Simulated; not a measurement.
# TaO3: tests of the settings, part 4 of 4

This session on TaO3 sets out to relax the cell with several choices of k mesh.

DFT PBEsol, scalar-relativistic, plane waves, PAW. The steps go on from the part before.

### 6 Relaxing with k mesh 6×6×6

input.yaml reads:

```yaml
crystal:
  lattice:
    - [3.96034437, 0.0, 0.0]
    - [0.0, 3.96034437, 0.0]
    - [0.0, 0.0, 3.96034437]
  atoms:
    - { symbol: Ta, position: [0.5, 0.5, 0.5] }
    - { symbol: O, position: [0.0, 0.5, 0.5], spin: 0.35 }
    - { symbol: O, position: [0.5, 0.5, 0.0], spin: 0.35 }
    - { symbol: O, position: [0.5, 0.0, 0.5], spin: 0.35 }
basis:
  ecutwfc: 420
kpoints:
  mp_grid: { grid: [6, 6, 6] }
hamiltonian:
  xc: pbesol
scf:
  occupations: { method: gaussian, width: 0.1 }
output:
  forces: true
  stress: true
  eigenvalues: true
  populations: true
magnetization:
  spin_polarized: true
relax:
  adjacent_minimum: "off"
  f_tol: 0.01
  max_steps: 60
  cell: { stress_tol: 0.05 }
```

On the command line:

```bash
dft run input.yaml --threads 1 --pin off --max-ram 2560MiB --backend cpu --events-out ev --progress --plain --runs-dir out
```

Output:

```text
Warning: RAYON_NUM_THREADS=1 ignored (pool sized by the plan → 1); use --threads N
Engine: dft, x86_64-unknown-linux-gnu
Pseudopotentials: kind: paw
Pseudopotential: Ta, paw, valence charge 13, recommended cutoff 420 eV (normal), Ta.paw
Pseudopotential: O, paw, valence charge 6, recommended cutoff 420 eV (normal), O.paw
Functional definition: PBEsol
  exchange = pbesol_x
  correlation = pbesol_c
Crystal: 4 atoms, lattice volume = 62.115 Å³
Basis set: ecut = 420 eV, 1213 PW (Γ), exchange–correlation on 54×54×54 points (8 copies of the dense FFT grid, shifted against one another)
Bands: 21, of which v1, the nominal top of the filled ones, is band 16 counted from 1 (15 counted from 0)
Symmetry: 48 space group operations
Space group: Pm-3m (ITA 221), of the structure as read, at distance tolerance 4.0e-5 Å
Magnetic group: BNS 221.92 (UNI 1594), of the structure as read, at distance tolerance 4.0e-5 Å
k-points: 20 of 216
Non-local potential: Ta, projectors of the file, l = 0: 3, l = 1: 2, l = 2: 2, l = 3: 1
Non-local potential: O, projectors of the file, l = 0: 2, l = 1: 2, l = 2: 1
PAW form: soft (Blöchl's): semilocal exchange-correlation on the pseudo side does not see the compensation charge
PAW frozen core: Ta, regenerated for the run's functional, and the local potential with it (the file was generated under x = pbe(κ = 0.804, μ = 0.2195149727645171), c = pbe(β = 0.06672455060314922))
PAW frozen core: O, regenerated for the run's functional, and the local potential with it (the file was generated under x = pbe(κ = 0.804, μ = 0.2195149727645171), c = pbe(β = 0.06672455060314922))
PAW one-centre angular grid: Ta, 590 points (default); XC on 64 Gauss nodes
PAW one-centre angular grid: O, 110 points (default); XC on 64 Gauss nodes
Initial density: superposition of atomic densities (chi_scale 0.1, normalization cell, long waves kept (reshape's long-wave potential 0.00 eV rms))
Starting moments: Σ|m| = 1.05 μB on 3 of 4 sites
Initial wavefunctions: pseudopotential atomic-orbital guess
Functional: x = pbesol(κ = 0.804, μ = 0.12345679012345678), c = pbesol(β = 0.046)
SCF iter   1: F=—  HF=-11486.514662 eV  |F-HF|=—  |Δ(HF+E_count)|=         —  Δρ=3.78e-2 (↑3.06e-2 ↓3.78e-2)  dr2=2.77e0  dr2_m=3.94e-2  M=0.635 μB ∫|m|=0.841 μB  β_m=0.30  ethr=3.10e-3  ⟨swp⟩=5.6  Hψ=4034  notcnv=0
Mixer restart at iter 1: flushing history
preconditioner: auto → Kerker (q_TF=auto, 2.430 Å⁻¹)  [metal: Δε(μ)=0.035 eV  Ē_g=11.582 eV  σ=0.100 eV  W_gap=0.19  n_scr=18 (ndim 8)  ℏωp=22.6 eV  f_vac=0.131  D(μ)=2.64/eV (n_scr^D=26)]
spin=Collinear: Kerker preconditioning applied to the charge; magnetization (m = ρ↑ − ρ↓) channel mixes plain (no charge-response kernel on spin).
SCF iter   2: F=—  HF=-11487.158409 eV  |F-HF|=—  |Δ(HF+E_count)|=   6.44e-1  Δρ=2.43e-2 (↑1.69e-2 ↓2.43e-2)  dr2=9.50e-1  dr2_m=2.04e-2  M=0.637 μB ∫|m|=0.824 μB  β_m=0.46  ethr=3.10e-3  ⟨swp⟩=2.0  Hψ=1323  notcnv=0  defer=27
SCF iter   3: F=—  HF=-11489.627737 eV  |F-HF|=—  |Δ(HF+E_count)|=    2.47e0  Δρ=1.22e-2 (↑9.55e-3 ↓1.22e-2)  dr2=3.03e-1  dr2_m=3.26e-3  M=0.633 μB ∫|m|=0.792 μB  β_m=0.73  ethr=3.06e-3  ⟨swp⟩=2.0  Hψ=1006  notcnv=0  defer=44
SCF iter   4: F=—  HF=-11490.345242 eV  |F-HF|=—  |Δ(HF+E_count)|=   7.18e-1  Δρ=3.84e-3 (↑3.36e-3 ↓3.84e-3)  dr2=4.50e-2  dr2_m=1.41e-4  M=0.620 μB ∫|m|=0.765 μB  β_m=0.87  ethr=9.79e-4  ⟨swp⟩=2.5  Hψ=1625  notcnv=0  defer=44
SCF iter   5: F=—  HF=-11490.359533 eV  |F-HF|=—  |Δ(HF+E_count)|=         —  Δρ=2.15e-3 (↑2.15e-3 ↓1.12e-3)  dr2=8.00e-3  dr2_m=6.26e-4  M=0.577 μB ∫|m|=0.715 μB  β_m=0.87  ethr=1.45e-4  ⟨swp⟩=2.4  Hψ=1532  notcnv=0  defer=42
Mixer restart at iter 5: flushing history
SCF iter   6: F=—  HF=-11490.364601 eV  |F-HF|=—  |Δ(HF+E_count)|=   5.07e-3  Δρ=1.25e-3 (↑7.12e-4 ↓1.25e-3)  dr2=2.89e-3  dr2_m=2.55e-4  M=0.561 μB ∫|m|=0.694 μB  β_m=0.93  ethr=2.58e-5  ⟨swp⟩=2.0  Hψ=1284  notcnv=0  defer=42
SCF iter   7: F=—  HF=-11490.367035 eV  |F-HF|=—  |Δ(HF+E_count)|=   2.43e-3  Δρ=7.20e-4 (↑7.20e-4 ↓4.93e-4)  dr2=1.10e-3  dr2_m=1.03e-4  M=0.551 μB ∫|m|=0.679 μB  β_m=0.97  ethr=9.31e-6  ⟨swp⟩=2.0  Hψ=1216  notcnv=0  defer=42
SCF iter   8: F=—  HF=-11490.369821 eV  |F-HF|=—  |Δ(HF+E_count)|=   2.79e-3  Δρ=1.71e-4 (↑1.71e-4 ↓1.12e-4)  dr2=7.17e-5  dr2_m=3.75e-6  M=0.539 μB ∫|m|=0.661 μB  β_m=0.98  ethr=3.56e-6  ⟨swp⟩=2.0  Hψ=1251  notcnv=0  defer=42
SCF iter   9: F=—  HF=-11490.369042 eV  |F-HF|=—  |Δ(HF+E_count)|=   7.79e-4  Δρ=6.67e-5 (↑4.56e-5 ↓6.67e-5)  dr2=8.54e-6  dr2_m=9.36e-7  M=0.539 μB ∫|m|=0.661 μB  β_m=0.99  ethr=2.31e-7  ⟨swp⟩=2.1  Hψ=1281  notcnv=0  defer=42
SCF iter  10: F=—  HF=-11490.369079 eV  |F-HF|=—  |Δ(HF+E_count)|=   3.73e-5  Δρ=3.54e-5 (↑3.54e-5 ↓2.36e-5)  dr2=1.64e-7  dr2_m=4.83e-7  M=0.539 μB ∫|m|=0.661 μB  β_m=1.00  ethr=2.76e-8  ⟨swp⟩=2.1  Hψ=1255  notcnv=0  defer=42
SCF iter  11: F=—  HF=-11490.369080 eV  |F-HF|=—  |Δ(HF+E_count)|=   7.69e-7  Δρ=3.60e-6 (↑3.06e-6 ↓3.60e-6)  dr2=2.10e-8  dr2_m=5.08e-10  M=0.540 μB ∫|m|=0.662 μB  β_m=1.00  ethr=5.28e-10  ⟨swp⟩=2.7  Hψ=1440  notcnv=0  defer=42
iter 12 did not close the SCF: its close was put off until two iterations running show no level that it waits for move by more than its bar (scf_convergence_deferred on its scf_iter line)
SCF iter  12: F=-11490.369080 eV  HF=-11490.369080 eV  |F-HF|=8.40e-10  |Δ(HF+E_count)|=   1.12e-8  Δρ=7.54e-7 (↑6.05e-7 ↓7.54e-7)  dr2=1.26e-9  dr2_m=1.94e-11  M=0.540 μB ∫|m|=0.662 μB  β_m=1.00  ethr=6.77e-11  ⟨swp⟩=7.2  Hψ=3431  notcnv=0
SCF iter  13: F=-11490.369080 eV  HF=-11490.369080 eV  |F-HF|=5.46e-12  |Δ(HF+E_count)|=  6.18e-11  Δρ=1.10e-7 (↑4.49e-8 ↓1.10e-7)  dr2=1.09e-11  dr2_m=1.97e-12  M=0.540 μB ∫|m|=0.662 μB  ethr=4.06e-12  ⟨swp⟩=1.1  Hψ=2222  notcnv=0
SCF 1 converged in 13 iterations: F = -11490.369080 eV  dr2 = 1.09e-11
relax step   1: F+E_penalty+E_count = -11490.36907970 eV  Δ(F+E_penalty+E_count) = +0.000e0 eV  max|allowed force component| = 5.515e-29 eV/Å  Δτ_max = 0.0000 Å  P = -5.335 GPa  Ω = 62.115 Å³  (13 SCF iters, dr2 threshold 1.00e-7 eV, accepted)
Crystal: 4 atoms, lattice volume = 60.148 Å³
Basis set: ecut = 420 eV, 1189 PW (Γ), exchange–correlation on 54×54×54 points (8 copies of the dense FFT grid, shifted against one another)
Initial density: handed on by an earlier stage of this run
Starting moments: Σ|m| = 1.05 μB on 3 of 4 sites; this step starts from the density that it was given
Initial wavefunctions: those handed on with the density
iter 1 solved again at ethr=3.89e-5 eV; its pass at ethr=3.10e-3 eV (dr2=1.20e-2 eV) is discarded
SCF iter   1: F=—  HF=-11490.404148 eV  |F-HF|=—  |Δ(HF+E_count)|=         —  Δρ=2.46e-3 (↑2.03e-3 ↓2.46e-3)  dr2=1.24e-2  dr2_m=2.66e-4  M=0.519 μB ∫|m|=0.636 μB  β_m=0.65  ethr=3.89e-5  ⟨swp⟩=1.0  Hψ=4748  notcnv=0
preconditioner: auto → none  [metal: Δε(μ)=0.045 eV  Ē_g=12.449 eV  σ=0.100 eV  W_gap=0.24  n_scr=6 (ndim 8)  ℏωp=23.0 eV  f_vac=0.194  D(μ)=2.32/eV (n_scr^D=18)]
SCF iter   2: F=—  HF=-11490.403994 eV  |F-HF|=—  |Δ(HF+E_count)|=   1.54e-4  Δρ=9.16e-4 (↑6.13e-4 ↓9.16e-4)  dr2=1.23e-3  dr2_m=1.07e-4  M=0.515 μB ∫|m|=0.627 μB  β_m=0.45  ethr=3.89e-5  ⟨swp⟩=2.0  Hψ=1415  notcnv=0
SCF iter   3: F=—  HF=-11490.404748 eV  |F-HF|=—  |Δ(HF+E_count)|=   7.54e-4  Δρ=5.16e-4 (↑5.16e-4 ↓3.35e-4)  dr2=6.89e-5  dr2_m=5.54e-5  M=0.515 μB ∫|m|=0.627 μB  β_m=0.50  ethr=3.96e-6  ⟨swp⟩=2.8  Hψ=1560  notcnv=0
SCF iter   4: F=—  HF=-11490.404930 eV  |F-HF|=—  |Δ(HF+E_count)|=   1.82e-4  Δρ=2.51e-4 (↑1.82e-4 ↓2.51e-4)  dr2=3.21e-5  dr2_m=1.79e-5  M=0.514 μB ∫|m|=0.625 μB  β_m=0.62  ethr=2.22e-7  ⟨swp⟩=1.8  Hψ=1048  notcnv=0
SCF iter   5: F=—  HF=-11490.405034 eV  |F-HF|=—  |Δ(HF+E_count)|=   1.04e-4  Δρ=4.52e-5 (↑4.52e-5 ↓4.06e-5)  dr2=5.63e-7  dr2_m=5.62e-7  M=0.513 μB ∫|m|=0.623 μB  β_m=0.78  ethr=1.04e-7  ⟨swp⟩=2.0  Hψ=1326  notcnv=0
SCF iter   6: F=—  HF=-11490.405035 eV  |F-HF|=—  |Δ(HF+E_count)|=   6.65e-7  Δρ=9.06e-6 (↑9.06e-6 ↓6.63e-6)  dr2=2.84e-8  dr2_m=2.91e-8  M=0.513 μB ∫|m|=0.623 μB  β_m=0.89  ethr=1.82e-9  ⟨swp⟩=2.0  Hψ=1340  notcnv=0
SCF iter   7: F=-11490.405035 eV  HF=-11490.405035 eV  |F-HF|=4.05e-9  |Δ(HF+E_count)|=   5.54e-8  Δρ=1.65e-6 (↑1.65e-6 ↓1.35e-6)  dr2=4.67e-9  dr2_m=3.88e-11  M=0.513 μB ∫|m|=0.622 μB  ethr=9.16e-11  ⟨swp⟩=1.5  Hψ=2442  notcnv=0
SCF 2 converged in 7 iterations: F = -11490.405035 eV  dr2 = 4.67e-9
relax step   2: F+E_penalty+E_count = -11490.40503493 eV  Δ(F+E_penalty+E_count) = -3.596e-2 eV  max|allowed force component| = 1.315e-30 eV/Å  Δτ_max = 0.0000 Å  P = +0.914 GPa  Ω = 60.148 Å³  energy of the carried Pulay correction = +7.727e-3 eV  (7 SCF iters, dr2 threshold 4.00e-7 eV, accepted)
Crystal: 4 atoms, lattice volume = 60.428 Å³
iter 1 solved again at ethr=1.09e-6 eV; its pass at ethr=3.10e-3 eV (dr2=3.37e-4 eV) is discarded
SCF iter   1: F=—  HF=-11490.404662 eV  |F-HF|=—  |Δ(HF+E_count)|=         —  Δρ=3.50e-4 (↑3.00e-4 ↓3.50e-4)  dr2=2.75e-4  dr2_m=2.57e-6  M=0.515 μB ∫|m|=0.625 μB  β_m=0.65  ethr=1.09e-6  ⟨swp⟩=2.0  Hψ=4644  notcnv=0
preconditioner: auto → none  [metal: Δε(μ)=0.044 eV  Ē_g=12.455 eV  σ=0.100 eV  W_gap=0.24  n_scr=6 (ndim 8)  ℏωp=22.9 eV  f_vac=0.207  D(μ)=2.30/eV (n_scr^D=18)]
SCF iter   2: F=—  HF=-11490.404658 eV  |F-HF|=—  |Δ(HF+E_count)|=   4.61e-6  Δρ=1.17e-4 (↑8.23e-5 ↓1.17e-4)  dr2=2.42e-5  dr2_m=1.14e-6  M=0.515 μB ∫|m|=0.626 μB  β_m=0.45  ethr=8.86e-7  ⟨swp⟩=2.0  Hψ=1415  notcnv=0
SCF iter   3: F=—  HF=-11490.404673 eV  |F-HF|=—  |Δ(HF+E_count)|=   1.58e-5  Δρ=6.12e-5 (↑6.12e-5 ↓4.38e-5)  dr2=1.44e-6  dr2_m=5.63e-7  M=0.515 μB ∫|m|=0.626 μB  β_m=0.49  ethr=7.80e-8  ⟨swp⟩=2.8  Hψ=1570  notcnv=0
SCF iter   4: F=—  HF=-11490.404677 eV  |F-HF|=—  |Δ(HF+E_count)|=   3.95e-6  Δρ=2.98e-5 (↑2.13e-5 ↓2.98e-5)  dr2=6.65e-7  dr2_m=1.85e-7  M=0.515 μB ∫|m|=0.626 μB  β_m=0.61  ethr=4.64e-9  ⟨swp⟩=2.0  Hψ=1078  notcnv=0
SCF iter   5: F=—  HF=-11490.404680 eV  |F-HF|=—  |Δ(HF+E_count)|=   2.34e-6  Δρ=5.56e-6 (↑5.56e-6 ↓5.35e-6)  dr2=9.30e-9  dr2_m=8.40e-9  M=0.515 μB ∫|m|=0.626 μB  β_m=0.77  ethr=2.14e-9  ⟨swp⟩=2.1  Hψ=1318  notcnv=0
SCF iter   6: F=-11490.404680 eV  HF=-11490.404680 eV  |F-HF|=8.84e-10  |Δ(HF+E_count)|=   6.80e-9  Δρ=1.18e-6 (↑1.18e-6 ↓6.36e-7)  dr2=1.31e-9  dr2_m=2.90e-10  M=0.515 μB ∫|m|=0.626 μB  ethr=3.00e-11  ⟨swp⟩=1.1  Hψ=2295  notcnv=0
SCF 3 converged in 6 iterations: F = -11490.404680 eV  dr2 = 1.31e-9
relax step   3: F+E_penalty+E_count = -11490.40467967 eV  Δ(F+E_penalty+E_count) = +3.553e-4 eV  max|allowed force component| = 6.179e-30 eV/Å  Δτ_max = 0.0000 Å  P = -0.041 GPa  Ω = 60.428 Å³  energy of the carried Pulay correction = +6.613e-3 eV  (6 SCF iters, dr2 threshold 4.00e-7 eV, accepted)
[... 12 lines left out ...]
relax step   4: F+E_penalty+E_count = -11490.39895688 eV  Δ(F+E_penalty+E_count) = +5.723e-3 eV  max|allowed force component| = 3.714e-30 eV/Å  Δτ_max = 0.0000 Å  P = -0.218 GPa  Ω = 60.428 Å³  stress off target by 2.18e-1 GPa  SCF on the basis re-selected at this cell (its energy is not comparable with the rows above)  (8 SCF iters)
[... 10 lines left out ...]
relax step   5: F+E_penalty+E_count = -11490.39925331 eV  Δ(F+E_penalty+E_count) = -2.964e-4 eV  max|allowed force component| = 2.222e-29 eV/Å  Δτ_max = 0.0000 Å  P = -0.003 GPa  Ω = 60.364 Å³  energy of the carried Pulay correction = +2.523e-4 eV  (5 SCF iters, dr2 threshold 1.18e-7 eV, accepted)
iter 1 solved again at ethr=3.76e-9 eV; its pass at ethr=3.10e-3 eV (dr2=1.17e-6 eV) is discarded
SCF iter   1: F=—  HF=-11490.398970 eV  |F-HF|=—  |Δ(HF+E_count)|=         —  Δρ=7.64e-6 (↑5.68e-6 ↓7.64e-6)  dr2=3.66e-8  dr2_m=3.13e-9  M=0.515 μB ∫|m|=0.625 μB  β_m=0.65  ethr=3.76e-9  ⟨swp⟩=4.1  Hψ=6969  notcnv=0
preconditioner: auto → none  [metal: Δε(μ)=0.044 eV  Ē_g=12.458 eV  σ=0.100 eV  W_gap=0.24  n_scr=6 (ndim 8)  ℏωp=22.9 eV  f_vac=0.203  D(μ)=2.29/eV (n_scr^D=18)]
SCF iter   2: F=—  HF=-11490.398969 eV  |F-HF|=—  |Δ(HF+E_count)|=   4.61e-7  Δρ=6.44e-6 (↑6.44e-6 ↓4.34e-6)  dr2=6.15e-8  dr2_m=9.71e-10  M=0.515 μB ∫|m|=0.625 μB  β_m=0.30  ethr=1.18e-10  ⟨swp⟩=2.0  Hψ=1310  notcnv=0
SCF iter   3: F=—  HF=-11490.398969 eV  |F-HF|=—  |Δ(HF+E_count)|=   1.45e-8  Δρ=2.99e-6 (↑2.99e-6 ↓2.27e-6)  dr2=2.99e-9  dr2_m=1.13e-9  M=0.515 μB ∫|m|=0.625 μB  β_m=0.65  ethr=1.18e-10  ⟨swp⟩=2.0  Hψ=1251  notcnv=0
SCF iter   4: F=—  HF=-11490.398969 eV  |F-HF|=—  |Δ(HF+E_count)|=   2.78e-8  Δρ=4.94e-7 (↑3.51e-7 ↓4.94e-7)  dr2=2.84e-10  dr2_m=2.60e-11  M=0.515 μB ∫|m|=0.625 μB  β_m=0.63  ethr=9.66e-12  ⟨swp⟩=2.4  Hψ=1432  notcnv=0
SCF iter   5: F=—  HF=-11490.398969 eV  |F-HF|=—  |Δ(HF+E_count)|=  8.37e-11  Δρ=1.96e-7 (↑1.37e-7 ↓1.96e-7)  dr2=1.29e-11  dr2_m=9.29e-12  M=0.515 μB ∫|m|=0.625 μB  β_m=0.80  ethr=1.00e-12  ⟨swp⟩=2.2  Hψ=1337  notcnv=0
SCF iter   6: F=-11490.398969 eV  HF=-11490.398969 eV  |F-HF|=7.28e-12  |Δ(HF+E_count)|=  2.73e-11  Δρ=4.22e-8 (↑1.64e-8 ↓4.22e-8)  dr2=6.23e-13  dr2_m=3.10e-13  M=0.515 μB ∫|m|=0.625 μB  ethr=1.00e-12  ⟨swp⟩=3.0  Hψ=2748  notcnv=0
SCF 6 converged in 6 iterations: F = -11490.398969 eV  dr2 = 6.23e-13
relax step   6: F+E_penalty+E_count = -11490.39896912 eV  Δ(F+E_penalty+E_count) = +2.842e-4 eV  max|allowed force component| = 4.431e-29 eV/Å  Δτ_max = 0.0000 Å  P = -0.008 GPa  Ω = 60.364 Å³  stress off target by 7.61e-3 GPa  SCF on the basis re-selected at this cell (its energy is not comparable with the rows above)  (6 SCF iters)
basis re-selected at this cell: Δ(F+E_penalty+E_count) = +2.842e-4 eV, ΔP = -0.004 GPa vs the last step (what re-selecting the basis moved, of the pressure what is left beyond the Pulay correction that the steps carried, after the strain that the cell walked since its last selection, with what the two solves' SCF thresholds leave and, on support functions, any second-order correction that the steps lacked; it is no measure of the basis error at this ecutwfc). This SCF's stress stands 7.61e-3 GPa from its target on what of the cell is left free (relax.cell.stress_tol is 5.00e-2 GPa) and its largest allowed force component is 4.43e-29 eV/Å (relax.f_tol is 1.00e-2 eV/Å): within both
SCF converged after 6 iterations
Magnetization: 0.5150 μB (15.7575 up, 15.2425 down)
Absolute magnetization: 0.6254 μB (∫|ρ↑−ρ↓|, with the PAW one-centre terms)
Spin contamination: 0.0020 ħ² per cell (⟨S²⟩ above its minimum at these occupations)
Per-site moments (μB) at R_I (Å): [(-0.02230946681597108, 0.8090692950980528), (0.16901403165165135, 0.8090692950980528), (0.1690140316516513, 0.8090692950980528), (0.16901403165165152, 0.8090692950980528)]
Free energy (F): -11490.398969 eV
Harris-Foulkes:  -11490.398969 eV  (|F-HF|=7.28e-12)
Internal energy: -11490.387496 eV  (E = F + TS)
E sigma→0 (E₀):  -11490.393233 eV
Entropy (-TS):   -0.011473 eV (-2.868 meV/atom)
Fermi energy:    4.117208 eV
--- Per-component energies (eV) ---
  E_band       = -342.488178
  E_kinetic    = 881.071504
  E_local      = -2550.334473  (includes V_loc(G=0)·N_el)
  E_nonlocal   = 162.627484
  E_hartree    = 932.012379
  E_xc         = -431.070373
  E_vxc        = -478.171696  (∫ρ·V_xc dr)
  E_paw        = -8729.183708  (= ΣΔE_a)
  E_vpaw       = -221.712936  (= ΣTr[D̂ρ^β])
  E_aug_tail   = 0.007171  (compensation charges beyond the density's cutoff)
  E_ewald      = -1755.836990
  E_core_change = 0.319510  (= ΣΔE_core)
  E_smearing   = -0.011473  (= −TS)
  E_closure    = 0.000000  (closes the sum)
  Σ components = -11490.398969   (vs F -11490.398969, Δ=0.00e0)
--- Forces (eV/Å), atoms counted from 1 ---
  atom   1  Ta     0.00000000     0.00000000     0.00000000
  atom   2  O     -0.00000000    -0.00000000    -0.00000000
  atom   3  O      0.00000000    -0.00000000     0.00000000
  atom   4  O     -0.00000000    -0.00000000    -0.00000000
  max |Σ_I F_I| component: 2.47e-29 eV/Å
--- Stress (GPa, compression-positive) ---
       -0.007614      -0.000000       0.000000
       -0.000000      -0.007614      -0.000000
        0.000000      -0.000000      -0.007614
  P = ⅓ Tr σ = -0.0076 GPa (-0.076 kbar)
--- Band table (eV; the first three rows and the last of 40) ---
  k-point 0 ↑: bands = ["-62.6329", "-29.2166", "-29.2166", "-29.2166", "-13.3047", "-12.6113", "-12.6113", "1.9029", "1.9029", "1.9029", "3.3304", "3.3304", "3.3304", "3.6330", "3.6330", "3.6330", "7.2284", "7.2284", "7.2284", "11.0738", "11.9248"]
  k-point 1 ↑: bands = ["-62.6328", "-29.2455", "-29.2155", "-29.2155", "-13.1986", "-12.6070", "-12.4197", "1.2796", "1.8858", "1.8858", "2.9465", "2.9875", "2.9875", "3.2693", "3.5669", "3.5669", "7.2454", "7.9639", "7.9639", "11.4803", "11.9323"]
  k-point 2 ↑: bands = ["-62.6326", "-29.3026", "-29.2132", "-29.2132", "-13.0860", "-12.5984", "-11.8663", "-0.3586", "1.8042", "1.8042", "2.4043", "2.4698", "2.4698", "3.1473", "3.5550", "3.5550", "7.2795", "9.2671", "9.2671", "11.9463", "12.4571"]
  k-point 19 ↓: bands = ["-62.6535", "-29.3464", "-29.3464", "-29.3464", "-11.1704", "-11.1704", "-11.1704", "-1.1156", "-1.1156", "-0.9811", "0.2174", "0.2174", "0.2174", "4.7081", "4.7081", "4.7081", "11.5527", "11.5527", "11.5527", "13.7623", "18.0525"]
--- Relaxed structure (4 steps of the walk, 4 accepted, 2 SCFs on fresh bases) ---
  F+E_penalty+E_count = -11490.39896912 eV   max|allowed force component| = 4.431e-29 eV/Å   (the final SCF, on the basis selected at the relaxed cell)
  cell:  # Å, volume = 60.3636 Å³
    - [3.9227602186572263, -5.296307347064899e-34, 5.135813185032629e-34]
    - [-5.296307347064899e-34, 3.9227602186572263, 0.0]
    - [0.0, -1.6049416203226965e-35, 3.922760218657226]
  atoms:
    - { symbol: Ta, position: [0.49999999999999994, 0.49999999999999994, 0.5] }
    - { symbol: O, position: [-1.5830197127455299e-38, 0.49999999999999994, 0.5] }
    - { symbol: O, position: [0.49999999999999994, 0.49999999999999994, 6.925711240628352e-39] }
    - { symbol: O, position: [0.49999999999999994, -6.925711236428436e-39, 0.5] }
--- Löwdin populations: 4 sites ---
  site symbol       q [e]    m [muB]
     0     Ta     11.2630    -0.0724
     1      O      6.5353     0.1971
     2      O      6.5353     0.1971
     3      O      6.5353     0.1971
  spilling = 0.004225 (of n_electrons = 31.000000)
```

Run time: 37 s. Hardware: 1 thread of Intel Xeon at 2.50GHz (Skylake/Cascade Lake), shared host; peak memory 0.38 GiB.

The steps of the relaxation:

| step | E - E(step 1) (eV/cell) | largest force component (eV/Å) | pressure (GPa) | volume (Å³) |
| --- | --- | --- | --- | --- |
| 1 | 0.0000 | 0.0000 | -5.33 | 62.12 |
| 2 | -0.0360 | 0.0000 | 0.91 | 60.15 |
| 3 | -0.0356 | 0.0000 | -0.04 | 60.43 |
| 4 | -0.0299 | 0.0000 | -0.22 | 60.43 |
| 5 | -0.0302 | 0.0000 | 0.00 | 60.36 |
| 6 | -0.0299 | 0.0000 | -0.01 | 60.36 |

Step 1 is the start. Steps 4, 6 each repeat the geometry before them on a plane-wave basis chosen anew, so the energy can jump there without any move.

|  | before | after | change |
| --- | --- | --- | --- |
| a (Å) | 3.960 | 3.923 | -0.9 % |
| b (Å) | 3.960 | 3.923 | -0.9 % |
| c (Å) | 3.960 | 3.923 | -0.9 % |
| volume (Å³/atom) | 15.53 | 15.09 | -2.8 % |
| shortest distance (Å) | 1.980 | 1.961 | -0.9 % |
| space group (0.01 Å) | Pm-3m | Pm-3m | same |

Forces and stress were held to the start's 48 operations: a distortion of lower symmetry was not tested.

Read-out: -2872.5983 eV/atom at zero smearing, volume 15.09 Å³/atom and no gap on the mesh. Site moments in spheres: O +0.17 (×3) μB; cell moment 0.51 μB.

### 7 Summary: the k mesh of a full relaxation

Each run relaxed cell and atoms to zero pressure from the same start. Lengths are those of the conventional cell, space group Pm-3m.

```csv
k mesh,a (Å),volume (Å³/atom),volume against 10×10×10,gap on the mesh (eV),CPU time
1×1×1,4.414,21.50,+42.4 %,metal,20 s
2×2×2,3.929,15.16,+0.4 %,metal,13 s
4×4×4,3.928,15.15,+0.3 %,metal,22 s
6×6×6,3.923,15.09,-0.0 %,metal,37 s
10×10×10,3.923,15.10,+0.0 %,metal,3.6 min
```

Times: CPU seconds on a shared machine, a rough guide.

### 8 What came out

What follows sums up all 4 parts.

| quantity | value |
| --- | --- |
| relaxed volume by k mesh (Å³/atom) | 1×1×1: 21.50; 2×2×2: 15.16; 4×4×4: 15.15; 6×6×6: 15.09; 10×10×10: 15.10 |

The relaxed volumes span 42.5 %. From 2×2×2 on the volume holds to 0.5 %, at 0.061 of the time of the best run. Spin-orbit coupling is left out for Ta.
